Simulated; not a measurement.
**GeAs (quartet): trial inputs and their diagnosis**

2 inputs are run for GeAs (quartet) as typed; the log has to tell whether the result can be used and what must change.

Program: an electronic-structure code, Gaussian basis. Level of theory: the settings change from run to run. These are calculated values, not measurements.

24 further runs of the same task are left out: 16 that didn't finish, 8 set aside as unsound or not needed.

### 1 The system

The geometry is a PBE0/def2-TZVPD stationary point (not a proven minimum) of the parent state, kept for this charge and spin. No spin-orbit coupling is included. The filled d shell of Ge, As may be among the frozen orbitals whatever the setting's name suggests; the logs give the count.

2 atoms, charge 0, spin multiplicity 4.

Atoms are counted from 1 here; the program's logs count them from 0.

Bond lengths: Ge1–As2 2.357 Å.

### 2 Attempt 1

Input file in.yaml:

```yaml
crystal:
  periodic: [false, false, false]
  atoms:
    - {symbol: Ge, position_ang: [0.000000, 0.000000, 0.000000]}
    - {symbol: As, position_ang: [0.000000, 0.000000, 2.356900]}
basis:
  gaussian: {orbitals: 6-31G}
magnetization: {spin_polarized: false, initial_magnetization: 3}
correlation: {active_space: {ras: {orbitals: [3, 3, 24], electrons: 10, max_holes: 2, max_particles: 2}, fixed_orbitals: true}}
scf: {lower_state_search: off}
```

Started as:

```bash
$ dft run in.yaml --threads 1 --pin off --events-out ev --progress --plain --max-ram 2393MiB
```

Output:

```text
Functional definition: HF
  name "HF"
  cite "Fock, Z. Phys. 61, 126 (1930) doi:10.1007/BF01340294"
  parent pbe
  exchange = exact_x
  correlation = 0
these checks for a lower state are left out or cut short: stability, starts, cluster_reference, orbital_swaps, neighbouring_geometries, increment
504 factors; integrals over basis functions are off by at most 5.1e-4 eV
mean field evaluation 1: about -117247.7366 eV, gradient 5.7e0 eV
mean field evaluation 2: about -117247.7601 eV, gradient 5.8e0 eV
mean field evaluation 4: about -117248.1176 eV, gradient 1.6e0 eV
mean field evaluation 8: about -117248.1426 eV, gradient 2.7e-1 eV
mean field evaluation 16: about -117248.1449 eV, gradient 1.0e-2 eV
mean field evaluation 32: about -117249.1899 eV, gradient 1.5e-6 eV
mean field -117249.18989465 eV, -4308.8282542732 hartree, gradient 7.5e-7 eV, S^2 3.750000; 0 other end points of the search recorded, 0 dependent functions left out
reference -117249.18989465 eV, -4308.8282542732 hartree; 34, 31 occupied and 24, 27 virtual orbitals, 504 factors
Error: 10 electrons in 30 orbitals form no window around the highest filled level of the reference
```

Wall time 5 s (1 thread of Intel Xeon at 2.50GHz, shared host).

**Diagnosis.** The run stopped with an error. The electron count of the restricted space is wrong. Fix: count the correlated electrons again.

### 3 Attempt 2

Input file in.yaml:

```yaml
crystal:
  periodic: [false, false, false]
  atoms:
    - {symbol: Ge, position_ang: [0.000000, 0.000000, 0.000000]}
    - {symbol: As, position_ang: [0.000000, 0.000000, 2.356900]}
basis:
  gaussian: {orbitals: def2-SVPD}
magnetization: {spin_polarized: true, initial_magnetization: 4}
hamiltonian: {xc: hf}
output: {forces: true, orbitals: {seedname: orbitals}}
```

Same command.

Output:

```text
Error: a molecule whose nuclei and cores have a total charge of 65 cannot have a net charge of 0 together with 4 unpaired electrons
```

Run time: 0.04 s. Hardware: 1 thread of Intel Xeon at 2.50GHz, shared host.

Diagnosis: The run was refused. The number of unpaired electrons doesn't fit the electron count. Cure: make charge and initial_magnetization agree.

### 4 Summary

| attempt | level | ended | cause | time |
| --- | --- | --- | --- | --- |
| 1 | CISD/6-31G | stopped by an error | the electron count of the restricted space is wrong | 5 s |
| 2 | HF/def2-SVPD | refused | the number of unpaired electrons doesn't fit the electron count | 0.04 s |

1 stopped by an error, 1 refused.
